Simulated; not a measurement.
**Li3Ca (Fm-3m): charge-density difference against the sublattices from a Python script**

Aim: a charge-density difference against the sublattices, for Li3Ca (Fm-3m), run from a script.

Computed with an electronic-structure code through its Python package. Level of theory: DFT PBEsol, plane waves, PAW.

## Step 1: The structure

Symmetry: Fm-3m, No. 225, cubic system. The conventional cell has a = 7.534 Å, b = 7.534 Å, c = 7.534 Å, α = 90.00°, β = 90.00°, γ = 90.00°. Li (site symmetry -43m) is surrounded by 4 Ca at 3.26 Å and 4 Li at 3.26 Å. Li (site symmetry m-3m) is surrounded by 8 Li at 3.26 Å. Ca (site symmetry m-3m) has 8 Li at 3.26 Å as nearest neighbours.

No structure file is read: the coordinates are typed or built in the script.

## Step 2: The code

drho_li3ca.py

```python
'''Charge transfer in Li3Ca from a density difference.'''

import warnings

import dft as az
import numpy as np

vectors0 = np.array([
    [0.0, 3.766869, 3.766869],
    [3.766869, 0.0, 3.766869],
    [3.766869, 3.766869, 0.0],
])
sites = [
    ('Li', (0.75, 0.75, 0.75)),
    ('Li', (0.25, 0.25, 0.25)),
    ('Li', (0.0, 0.0, 0.0)),
    ('Ca', (0.5, 0.5, 0.5)),
]


def make_crystal(cell):
    crystal = az.Crystal(lattice=az.Lattice.of(cell))
    for symbol, position in sites:
        crystal = crystal.atom(symbol, position)
    return crystal


def main() -> None:
    warnings.simplefilter('ignore', az.DeckWarning)

    # same cell, cutoff and mesh for the crystal and its parts
    def solve(crystal):
        return (
            crystal.calculation()
            .occupations(az.OccupationsMethod.FERMI_DIRAC, width=0.1)
            .functional(az.Functional.PBESOL)
            .basis(460, grid_basis='typed')
            .kpoints(5, 5, 5)
            .density()
            .run(threads=1)
        )


    whole = solve(make_crystal(vectors0))
    difference = whole.density().channels[0].density_e_per_ang3.copy()
    binding = whole.report['free_energy_ev']
    for element in ['Li', 'Ca']:
        part = az.Crystal(lattice=az.Lattice.of(vectors0))
        for symbol, position in sites:
            if symbol == element:
                part = part.atom(symbol, position)
        alone = solve(part)
        difference -= alone.density().channels[0].density_e_per_ang3
        binding -= alone.report['free_energy_ev']
        print(f'{element} sublattice: {alone.report["n_electrons"]:g} electrons, {alone.report["n_iterations"]} iterations')

    voxel = abs(np.linalg.det(vectors0)) / difference.size
    print(f'energy of the crystal less its unpolarised sublattices: {binding / len(sites):.4f} eV/atom')
    print(f'net charge of the difference {difference.sum() * voxel:.5f} e, charge moved {0.5 * np.abs(difference).sum() * voxel:.3f} e')
    print(f'extremes {difference.min():.4f} and {difference.max():.4f} e/A^3')
    for (symbol, position) in sites:
        index = tuple(int(round(p * n)) % n for p, n in zip(position, difference.shape))
        print(f'  change of the pseudo-density at the grid point nearest {symbol}: {difference[index]:+.4f} e/A^3')


if __name__ == '__main__':
    main()
```

## Step 3: What the engine is handed

The package turns the script's settings into the engine's input (first run):

```yaml
crystal:
  lattice:
    - [0.0, 3.766869, 3.766869]
    - [3.766869, 0.0, 3.766869]
    - [3.766869, 3.766869, 0.0]
  atoms:
    - { symbol: Li, position: [0.75, 0.75, 0.75] }
    - { symbol: Li, position: [0.25, 0.25, 0.25] }
    - { symbol: Li, position: [0.0, 0.0, 0.0] }
    - { symbol: Ca, position: [0.5, 0.5, 0.5] }
basis:
  ecutwfc: 460.0
  fft_grid_basis: typed
kpoints:
  mp_grid:
    grid: [5, 5, 5]
hamiltonian:
  xc: pbesol
scf:
  occupations:
    method: fermi_dirac
    width: 0.1
output:
  write_density: true
```

## Step 4: Running it

Run with:

```
python drho_li3ca.py
```

Standard output:

```text
Li sublattice: 9 electrons, 6 iterations
Ca sublattice: 10 electrons, 6 iterations
energy of the crystal less its unpolarised sublattices: -0.5159 eV/atom
net charge of the difference 0.00000 e, charge moved 0.105 e
extremes -0.0147 and 0.0045 e/A^3
  change of the pseudo-density at the grid point nearest Li: +0.0031 e/A^3
  change of the pseudo-density at the grid point nearest Li: +0.0031 e/A^3
  change of the pseudo-density at the grid point nearest Li: -0.0147 e/A^3
  change of the pseudo-density at the grid point nearest Ca: -0.0114 e/A^3
```

Wall time 2.2 s (1 thread of Arm Neoverse V2, shared host); peak memory 0.37 GiB.

## Step 5: What changed from run to run

The engine's inputs for the other runs:

Run 2, against run 1:

```diff
@@ -10 +9,0 @@
-    - { symbol: Ca, position: [0.5, 0.5, 0.5] }
```

Run 3, against run 1:

```diff
@@ -7,3 +6,0 @@
-    - { symbol: Li, position: [0.75, 0.75, 0.75] }
-    - { symbol: Li, position: [0.25, 0.25, 0.25] }
-    - { symbol: Li, position: [0.0, 0.0, 0.0] }
```

## Step 6: What each run gave

From the records of these 3 runs:

| run | system | energy (eV/atom) | volume (Å³/atom) | SCF cycles | CPU time (s) |
| --- | --- | --- | --- | --- | --- |
| 1 | Li3Ca (4 atoms) | -600.6482 | 26.72 | 6 | 0.74 |
| 2 | Li (3 atoms) | -202.6757 | 35.63 | 6 | 0.42 |
| 3 | Ca (1 atom) | -1792.5021 | 106.90 | 6 | 0.5 |

Energies are free energies F = E - TS of the smeared occupations. Totals carry meaning only in balanced differences at one level of theory.

## Step 7: Outcome

```
                    quantity            value
                charge moved          0.105 e
crystal less its sublattices  -0.5159 eV/atom
               runs compared                3
```

What this shows: All 3 runs converged. For a metal this k-point mesh is coarse: forces and stresses can move by several per cent on a finer one, and energies by some meV an atom. The fields are valence quantities on the plane-wave grid; their values near the nuclei depend on the potentials. The structure comes from a database of computed cells and needn't be a stable or known phase. The fields are smooth valence densities, so values at the nuclei aren't all-electron ones; the sublattices are artificial, unpolarised references.
